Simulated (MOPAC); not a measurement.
# C8H16 (2,2-dimethylhex-3-ene) at PM7-, part 2 of 2

MOPAC 23.2.5. Earlier steps stand in the parts before.

## Step 3: The doublet cation: a geometry optimisation at PM7-

Input file mol.mop:

```
GNORM=0.05 CHARGE=1 DOUBLET DISP CYCLES=300 PM7- AUX(PRECISION=6) T=10M THREADS=1
job C8H16

C     -0.404871 1    -1.748754 1    -3.022568 1
C      0.663142 1    -0.905686 1    -2.320558 1
C      0.335374 1    -0.746341 1    -0.868879 1
C      0.289948 1     0.444053 1    -0.267183 1
C     -0.025922 1     0.683540 1     1.185646 1
C     -0.272905 1    -0.611699 1     1.973416 1
C     -1.289214 1     1.562615 1     1.258578 1
C      1.164118 1     1.432237 1     1.816138 1
H     -0.196504 1    -1.842263 1    -4.093559 1
H     -0.457465 1    -2.760049 1    -2.604674 1
H     -1.397751 1    -1.296196 1    -2.915545 1
H      0.758177 1     0.075519 1    -2.826814 1
H      1.657571 1    -1.388841 1    -2.424055 1
H      0.139823 1    -1.679494 1    -0.345786 1
H      0.486848 1     1.362214 1    -0.821410 1
H     -1.121687 1    -1.170680 1     1.565717 1
H      0.604959 1    -1.265906 1     1.949939 1
H     -0.495386 1    -0.397721 1     3.024100 1
H     -1.564902 1     1.774191 1     2.296218 1
H     -1.140395 1     2.521652 1     0.752794 1
H     -2.140181 1     1.065357 1     0.781053 1
H      0.983053 1     1.643048 1     2.874550 1
H      2.081692 1     0.838527 1     1.745580 1
H      1.348421 1     2.387563 1     1.315121 1
```

Started as:

```bash
$ mopac mol.mop
```

mol.out:

```text
MOPAC v23.2.5
PM7- CALCULATION RESULTS

 *  PM7        - The PM7 Hamiltonian to be used
 *  DOUBLET    - SPIN STATE DEFINED AS A DOUBLET
 *
 *
 *
 *                 CHARGE ON SYSTEM = +1
 *
 *
 *
 *  THREADS=1  - MULTI-THREADING NOT USED
 *  CYCLES=    - DO A MAXIMUM OF 300 STEPS
 *  GNORM      - EXIT WHEN GRADIENT NORM DROPS BELOW 0.050
 *  AUX        - OUTPUT AUXILIARY INFORMATION
 *  DISP       - PRINT DISPERSION AND HYDROGEN BOND ENERGIES
GNORM=0.05 CHARGE=1 DOUBLET DISP CYCLES=300 PM7- AUX(PRECISION=6) T=10M THREADS=1
 job C8H16

   ATOM   CHEMICAL          X               Y               Z
  NUMBER   SYMBOL      (ANGSTROMS)     (ANGSTROMS)     (ANGSTROMS)

     1       C         -0.40487100  *  -1.74875400  *  -3.02256800  *
     2       C          0.66314200  *  -0.90568600  *  -2.32055800  *
     3       C          0.33537400  *  -0.74634100  *  -0.86887900  *
     4       C          0.28994800  *   0.44405300  *  -0.26718300  *
     5       C         -0.02592200  *   0.68354000  *   1.18564600  *
     6       C         -0.27290500  *  -0.61169900  *   1.97341600  *
     7       C         -1.28921400  *   1.56261500  *   1.25857800  *
     8       C          1.16411800  *   1.43223700  *   1.81613800  *
     9       H         -0.19650400  *  -1.84226300  *  -4.09355900  *
    10       H         -0.45746500  *  -2.76004900  *  -2.60467400  *
    11       H         -1.39775100  *  -1.29619600  *  -2.91554500  *
    12       H          0.75817700  *   0.07551900  *  -2.82681400  *
    13       H          1.65757100  *  -1.38884100  *  -2.42405500  *
    14       H          0.13982300  *  -1.67949400  *  -0.34578600  *
    15       H          0.48684800  *   1.36221400  *  -0.82141000  *
    16       H         -1.12168700  *  -1.17068000  *   1.56571700  *
    17       H          0.60495900  *  -1.26590600  *   1.94993900  *
    18       H         -0.49538600  *  -0.39772100  *   3.02410000  *
    19       H         -1.56490200  *   1.77419100  *   2.29621800  *
    20       H         -1.14039500  *   2.52165200  *   0.75279400  *
    21       H         -2.14018100  *   1.06535700  *   0.78105300  *
    22       H          0.98305300  *   1.64304800  *   2.87455000  *
    23       H          2.08169200  *   0.83852700  *   1.74558000  *
    24       H          1.34842100  *   2.38756300  *   1.31512100  *

          CARTESIAN COORDINATES

    NO.       ATOM           X           Y           Z

     1         C         -0.4049     -1.7488     -3.0226
     2         C          0.6631     -0.9057     -2.3206
     3         C          0.3354     -0.7463     -0.8689
     4         C          0.2899      0.4441     -0.2672
     5         C         -0.0259      0.6835      1.1856
     6         C         -0.2729     -0.6117      1.9734
     7         C         -1.2892      1.5626      1.2586
     8         C          1.1641      1.4322      1.8161
     9         H         -0.1965     -1.8423     -4.0936
    10         H         -0.4575     -2.7600     -2.6047
    11         H         -1.3978     -1.2962     -2.9155
    12         H          0.7582      0.0755     -2.8268
    13         H          1.6576     -1.3888     -2.4241
    14         H          0.1398     -1.6795     -0.3458
    15         H          0.4868      1.3622     -0.8214
    16         H         -1.1217     -1.1707      1.5657
    17         H          0.6050     -1.2659      1.9499
    18         H         -0.4954     -0.3977      3.0241
    19         H         -1.5649      1.7742      2.2962
    20         H         -1.1404      2.5217      0.7528
    21         H         -2.1402      1.0654      0.7811
    22         H          0.9831      1.6430      2.8746
    23         H          2.0817      0.8385      1.7456
    24         H          1.3484      2.3876      1.3151

           Empirical Formula: C8 H16  =    24 atoms

      MOLECULAR POINT GROUP   :   C1

 DOUBLET STATE CALCULATION

          UHF CALCULATION, NO. OF ALPHA ELECTRONS =   24
                           NO. OF BETA  ELECTRONS =   23

          Geometry optimization using EF

          DIAGONAL MATRIX USED AS START HESSIAN

 CYCLE:     1 TIME:   0.016 TIME LEFT: 10.00M  GRAD.:   185.517 HEAT:  185.3524
 CYCLE:     2 TIME:   0.016 TIME LEFT: 10.00M  GRAD.:    93.695 HEAT:  181.4116
 CYCLE:     3 TIME:   0.016 TIME LEFT: 10.00M  GRAD.:    36.018 HEAT:  179.5275
 CYCLE:     4 TIME:   0.016 TIME LEFT: 10.00M  GRAD.:    24.376 HEAT:  179.1670
 CYCLE:     5 TIME:   0.000 TIME LEFT: 10.00M  GRAD.:    23.837 HEAT:  179.1124
 CYCLE:     6 TIME:   0.008 TIME LEFT: 10.00M  GRAD.:    23.776 HEAT:  179.0586
 CYCLE:     7 TIME:   0.008 TIME LEFT: 10.00M  GRAD.:    19.940 HEAT:  179.0229
 CYCLE:     8 TIME:   0.008 TIME LEFT: 10.00M  GRAD.:    11.607 HEAT:  178.8952
 CYCLE:     9 TIME:   0.016 TIME LEFT: 10.00M  GRAD.:     8.380 HEAT:  178.8718
 CYCLE:    10 TIME:   0.008 TIME LEFT: 10.00M  GRAD.:     8.577 HEAT:  178.8601
[... 146 lines of further cycles ...]
 CYCLE:   157 TIME:   0.008 TIME LEFT:  9.98M  GRAD.:     0.509 HEAT:  176.8043
 CYCLE:   158 TIME:   0.023 TIME LEFT:  9.98M  GRAD.:     1.057 HEAT:  176.8098
 CYCLE:   159 TIME:   0.000 TIME LEFT:  9.98M  GRAD.:     0.578 HEAT:  176.8050
 CYCLE:   160 TIME:   0.008 TIME LEFT:  9.98M  GRAD.:     0.854 HEAT:  176.8038
 CYCLE:   161 TIME:   0.008 TIME LEFT:  9.98M  GRAD.:     0.342 HEAT:  176.8032
 CYCLE:   162 TIME:   0.008 TIME LEFT:  9.98M  GRAD.:     0.095 HEAT:  176.8030
 CYCLE:   163 TIME:   0.008 TIME LEFT:  9.98M  GRAD.:     0.108 HEAT:  176.8031
 CYCLE:   164 TIME:   0.000 TIME LEFT:  9.98M  GRAD.:     0.082 HEAT:  176.8030
 CYCLE:   165 TIME:   0.008 TIME LEFT:  9.98M  GRAD.:     0.052 HEAT:  176.8030
 CYCLE:   166 TIME:   0.008 TIME LEFT:  9.98M  GRAD.:     0.048 HEAT:  176.8030

     GRADIENT =  0.04782 IS LESS THAN CUTOFF =  0.05000

 -------------------------------------------------------------------------------
 GNORM=0.05 CHARGE=1 DOUBLET DISP CYCLES=300 PM7- AUX(PRECISION=6) T=10M THREADS=1
 job C8H16

     GEOMETRY OPTIMISED USING EIGENVECTOR FOLLOWING (EF).
     SCF FIELD WAS ACHIEVED

                              PM7- CALCULATION

          FINAL HEAT OF FORMATION =        176.80300 KCAL/MOL =     739.74374 KJ/MOL

          TOTAL ENERGY            =     -27451.59990 KCAL/MOL = ELECTRONIC ENERGY + CORE-CORE REPULSION
          ENERGY OF ATOMS         =      27628.40289 KCAL/MOL
                              SUM =        176.80300 KCAL/MOL
          DISPERSION ENERGY       =          0.00000 KCAL/MOL
                              SUM =        176.80300 KCAL/MOL = FINAL HEAT OF FORMATION

          TOTAL ENERGY            =      -1190.41404 EV
          ELECTRONIC ENERGY       =      -6425.37299 EV
          CORE-CORE REPULSION     =       5234.95895 EV
          COSMO AREA              =        182.52 SQUARE ANGSTROMS
          COSMO VOLUME            =        182.83 CUBIC ANGSTROMS

          GRADIENT NORM           =          0.04782          =       0.00976 PER ATOM
          IONIZATION POTENTIAL    =         15.133620 EV
          ALPHA SOMO LUMO (EV)    =        -15.134 -5.984
          BETA  SOMO LUMO (EV)    =        -16.129 -7.602
          NO. OF ALPHA ELECTRONS  =         24
          NO. OF BETA  ELECTRONS  =         23
          MOLECULAR WEIGHT        =        112.2144         POINT GROUP:  C1

          MOLECULAR DIMENSIONS (Angstroms)

            Atom       Atom       Distance
            H    22    H     9     7.89749
            H    20    H    17     4.25934
            H    23    H    16     3.49821

          SCF CALCULATIONS        =        198

          WALL-CLOCK TIME         =      1.406 SECONDS
          COMPUTATION TIME        =      1.392 SECONDS

   ATOM   CHEMICAL          X               Y               Z
  NUMBER   SYMBOL      (ANGSTROMS)     (ANGSTROMS)     (ANGSTROMS)

     1       C         -0.15083329  *  -2.05959937  *  -2.93927158  *
     2       C          0.45014823  *  -0.80970125  *  -2.31124253  *
     3       C         -0.19453140  *  -0.41484370  *  -1.06919705  *
     4       C          0.31276393  *   0.60492244  *  -0.25168074  *
     5       C          0.06401033  *   0.68017060  *   1.21000300  *
     6       C         -0.20093531  *  -0.68018218  *   1.84991709  *
     7       C         -1.20517619  *   1.56987298  *   1.29431270  *
     8       C          1.23327275  *   1.37413094  *   1.91210975  *
     9       H          0.34657194  *  -2.31157991  *  -3.89174509  *
    10       H         -0.04325589  *  -2.94560872  *  -2.29712282  *
    11       H         -1.21908222  *  -1.94651110  *  -3.17252934  *
    12       H          0.40804219  *   0.04460637  *  -3.05465080  *
    13       H          1.56325160  *  -0.93586656  *  -2.19541631  *
    14       H         -1.11407460  *  -0.95135563  *  -0.77102753  *
    15       H          0.91149521  *   1.41953051  *  -0.69052836  *
    16       H         -1.10626187  *  -1.17162217  *   1.47701072  *
    17       H          0.64323955  *  -1.37117891  *   1.72776963  *
    18       H         -0.34723424  *  -0.57879570  *   2.94052927  *
    19       H         -1.46340914  *   1.72442958  *   2.35811009  *
    20       H         -1.05694695  *   2.56999167  *   0.86822899  *
    21       H         -2.08321180  *   1.11321858  *   0.82632425  *
    22       H          1.02789480  *   1.50674433  *   2.98768495  *
    23       H          2.16085492  *   0.78953080  *   1.84973507  *
    24       H          1.43950290  *   2.37699999  *   1.51673638  *

                             CARTESIAN COORDINATES

   1    C       -0.150833287    -2.059599372    -2.939271582
   2    C        0.450148229    -0.809701251    -2.311242527
   3    C       -0.194531400    -0.414843699    -1.069197051
   4    C        0.312763927     0.604922444    -0.251680739
   5    C        0.064010331     0.680170601     1.210003004
   6    C       -0.200935314    -0.680182185     1.849917090
   7    C       -1.205176192     1.569872979     1.294312697
   8    C        1.233272750     1.374130941     1.912109750
   9    H        0.346571936    -2.311579912    -3.891745089
  10    H       -0.043255886    -2.945608721    -2.297122820
  11    H       -1.219082215    -1.946511105    -3.172529341
  12    H        0.408042193     0.044606365    -3.054650798
  13    H        1.563251601    -0.935866564    -2.195416305
  14    H       -1.114074599    -0.951355626    -0.771027529
  15    H        0.911495210     1.419530509    -0.690528365
  16    H       -1.106261872    -1.171622168     1.477010722
  17    H        0.643239549    -1.371178910     1.727769631
  18    H       -0.347234236    -0.578795701     2.940529272
  19    H       -1.463409136     1.724429577     2.358110093
  20    H       -1.056946951     2.569991673     0.868228988
  21    H       -2.083211799     1.113218582     0.826324246
  22    H        1.027894803     1.506744328     2.987684951
  23    H        2.160854924     0.789530800     1.849735072
  24    H        1.439502903     2.376999991     1.516736384

           Empirical Formula: C8 H16  =    24 atoms

      MOLECULAR POINT GROUP   :   C1

          ALPHA EIGENVALUES
 -35.45722 -33.49063 -30.31530 -28.47932 -28.28539 -26.62766 -25.06504 -23.20663
 -21.12809 -20.75396 -20.43925 -19.55534 -19.07614 -18.71580 -17.79951 -17.75635
 -17.15566 -16.99625 -16.90265 -16.89099 -16.47484 -16.33646 -16.23421 -15.13362
  -5.98438  -1.63038  -1.57530  -1.10645  -0.70426  -0.60256  -0.48055  -0.07192
   0.13972   0.18900   0.27345   1.16103   1.54034   1.57552   1.66070   1.72407
   1.80323   1.80747   1.87639   1.88470   2.71022   2.92973   2.96388   3.08742

           BETA EIGENVALUES
 -35.30153 -33.39928 -30.15294 -28.45501 -28.23285 -26.54973 -24.90848 -23.09021
 -20.99522 -20.66586 -20.06257 -19.44547 -19.02128 -18.64710 -17.74733 -17.51620
 -17.13537 -16.98285 -16.84710 -16.60499 -16.40693 -16.22236 -16.12901  -7.60235
  -4.71771  -1.47955  -1.43894  -0.92668  -0.63895  -0.56652  -0.42296   0.00386
   0.21152   0.27319   0.36703   1.21341   1.55812   1.59278   1.66236   1.72711
   1.80521   1.81196   1.87676   1.88716   2.71528   2.93123   2.96501   3.08773

              NET ATOMIC CHARGES AND DIPOLE CONTRIBUTIONS

  ATOM NO.   TYPE          CHARGE      No. of ELECS.   s-Pop       p-Pop
    1          C          -0.434049        4.4340     1.05162     3.38243
    2          C          -0.319037        4.3190     1.05765     3.26139
    3          C           0.092922        3.9071     1.15886     2.74821
    4          C           0.047236        3.9528     1.17716     2.77560
    5          C           0.062778        3.9372     1.05627     2.88096
    6          C          -0.473787        4.4738     1.05808     3.41571
    7          C          -0.446539        4.4465     1.06426     3.38228
    8          C          -0.460655        4.4607     1.05884     3.40181
    9          H           0.184645        0.8154     0.81536
   10          H           0.170059        0.8299     0.82994
   11          H           0.169222        0.8308     0.83078
   12          H           0.227829        0.7722     0.77217
   13          H           0.214398        0.7856     0.78560
   14          H           0.203092        0.7969     0.79691
   15          H           0.194182        0.8058     0.80582
   16          H           0.157213        0.8428     0.84279
   17          H           0.166592        0.8334     0.83341
   18          H           0.192343        0.8077     0.80766
   19          H           0.199393        0.8006     0.80061
   20          H           0.170316        0.8297     0.82968
   21          H           0.160319        0.8397     0.83968
   22          H           0.187094        0.8129     0.81291
   23          H           0.168130        0.8319     0.83187
   24          H           0.166306        0.8337     0.83369
 DIPOLE           X         Y         Z       TOTAL
 POINT-CHG.     0.188     0.153    -2.277     2.290
 HYBRID         0.007     0.124    -0.144     0.190
 SUM            0.194     0.277    -2.421     2.444

          ATOMIC ORBITAL ELECTRON POPULATIONS

     Atom    s        px        py        pz
    1  C   1.05162   1.17042   1.03795   1.17405
    2  C   1.05765   1.13414   1.11508   1.01217
    3  C   1.15886   0.98541   0.85725   0.90555
    4  C   1.17716   0.76765   0.94784   1.06012
    5  C   1.05627   0.98916   1.00313   0.88867
    6  C   1.05808   1.18293   1.03854   1.19424
    7  C   1.06426   1.03630   1.12125   1.22473
    8  C   1.05884   1.07371   1.15163   1.17647
    9  H   0.81536
   10  H   0.82994
   11  H   0.83078
   12  H   0.77217
   13  H   0.78560
   14  H   0.79691
   15  H   0.80582
   16  H   0.84279
   17  H   0.83341
   18  H   0.80766
   19  H   0.80061
   20  H   0.82968
   21  H   0.83968
   22  H   0.81291
   23  H   0.83187
   24  H   0.83369

                    (SZ)    =    0.500000
                    (S**2)  =    0.754397

          ATOMIC ORBITAL SPIN POPULATIONS

    Atom   Total    s     px     py     pz
         Atomic
    1  C -0.0003 -0.000 -0.000  0.000 -0.000
    2  C  0.0193 -0.002 -0.003  0.004  0.020
    3  C  0.4023  0.007  0.073  0.185  0.138
    4  C  0.4464  0.008  0.338  0.097  0.003
    5  C  0.0039 -0.002  0.011  0.003 -0.008
    6  C  0.0029  0.001 -0.000  0.001  0.001
    7  C  0.0602  0.008  0.029  0.015  0.008
    8  C  0.0053  0.001  0.004 -0.000  0.001
    9  H -0.0003 -0.000
   10  H  0.0015  0.002
   11  H  0.0007  0.001
   12  H  0.0433  0.043
   13  H  0.0224  0.022
   14  H -0.0043 -0.004
   15  H -0.0057 -0.006
   16  H  0.0002  0.000
   17  H  0.0002  0.000
   18  H -0.0005 -0.000
   19  H  0.0063  0.006
   20  H -0.0016 -0.002
   21  H -0.0017 -0.002
   22  H -0.0008 -0.001
   23  H  0.0003  0.000
   24  H -0.0001 -0.000

 *                    *
 * JOB ENDED NORMALLY *
 *                    *

 TOTAL JOB TIME:             1.41 SECONDS

 == MOPAC DONE ==
```

Run time: 1.6 s. Hardware: 1 thread of Arm Neoverse V1, shared host.

The path in brief:

| step | energy from the first frame kept (eV) | largest force (eV/Å) |
| --- | --- | --- |
| 0 | 0.0000 | 5.5269 |
| 7 | -0.2800 | 0.2778 |
| 14 | -0.2832 | 0.1018 |
| 21 | -0.2847 | 0.0483 |
| 28 | -0.2911 | 0.0853 |
| 35 | -0.3127 | 0.1034 |
| 42 | -0.3321 | 0.0640 |
| 49 | -0.3398 | 0.0502 |
| 56 | -0.3458 | 0.0508 |
| 63 | -0.3580 | 0.0545 |
| 70 | -0.3619 | 0.0393 |
| 77 | -0.3648 | 0.0225 |
| 84 | -0.3674 | 0.0232 |
| 91 | -0.3681 | 0.0426 |
| 98 | -0.3691 | 0.0183 |
| 105 | -0.3697 | 0.0776 |
| 112 | -0.3703 | 0.0137 |
| 119 | -0.3705 | 0.0040 |
| 126 | -0.3706 | 0.0015 |
| 133 | -0.3707 | 0.0098 |
| 140 | -0.3706 | 0.0150 |
| 147 | -0.3707 | 0.0105 |
| 154 | -0.3707 | 0.0134 |
| 161 | -0.3707 | 0.0016 |
| 165 | -0.3707 | 0.0007 |

After the run. Some bond lengths: C1–C2 1.522 Å, C2–C3 1.454 Å, C3–C4 1.402 Å, C4–C5 1.485 Å, C5–C6 1.527 Å, C5–C7 1.552 Å, C5–C8 1.530 Å, C1–H9 1.104 Å, C1–H10 1.100 Å, C1–H11 1.099 Å, C2–H12 1.133 Å, C2–H13 1.126 Å, C3–H14 1.106 Å, C4–H15 1.102 Å, C6–H16 1.096 Å, C6–H17 1.098 Å. Some angles: C1–C2–C3 113.6°, C2–C3–C4 122.4°, C3–C4–C5 123.4°, C4–C5–C6 113.4°, C4–C5–C7 102.7°, C4–C5–C8 110.3°, C6–C5–C7 110.2°, C6–C5–C8 110.1°, C7–C5–C8 109.9°, C1–C2–H12 109.5°.

## Step 4: Outcome

What follows sums up all 2 parts.

At PM7-:

```
                                                               quantity           value
                                   run 1, PM7-: total energy at the end    -44.06582 Eh
                                             run 1, PM7-: dipole moment          0.05 D
                                               run 1, PM7-: HOMO energy        -9.58 eV
                                               run 1, PM7-: LUMO energy         1.31 eV
                                             run 1, PM7-: HOMO–LUMO gap        10.89 eV
                                         run 1, PM7-: heat of formation  -23.3 kcal/mol
                                doublet cation: total energy at the end    -43.74691 Eh
                             doublet cation: HOMO energy (over α and β)       -15.13 eV
                             doublet cation: LUMO energy (over α and β)        -7.60 eV
                                      doublet cation: heat of formation  176.8 kcal/mol
                                                   doublet cation: ⟨S²⟩           0.754
adiabatic ionisation energy (to the doublet cation, no zero-point term)        8.678 eV
```

**Reading.** The adiabatic ionisation energy (to the doublet cation, no zero-point term) is 8.68 eV (200 kcal/mol). The optimisation (run 1, PM7-) took 89 steps and changed the energy by -0.201 eV. The measured heat of formation at 298 K is -25.7 kcal/mol (CRC Handbook of Chemistry and Physics); the method is off by +2.4 kcal/mol. The optimisation (doublet cation) took 165 steps and changed the energy by -0.371 eV.
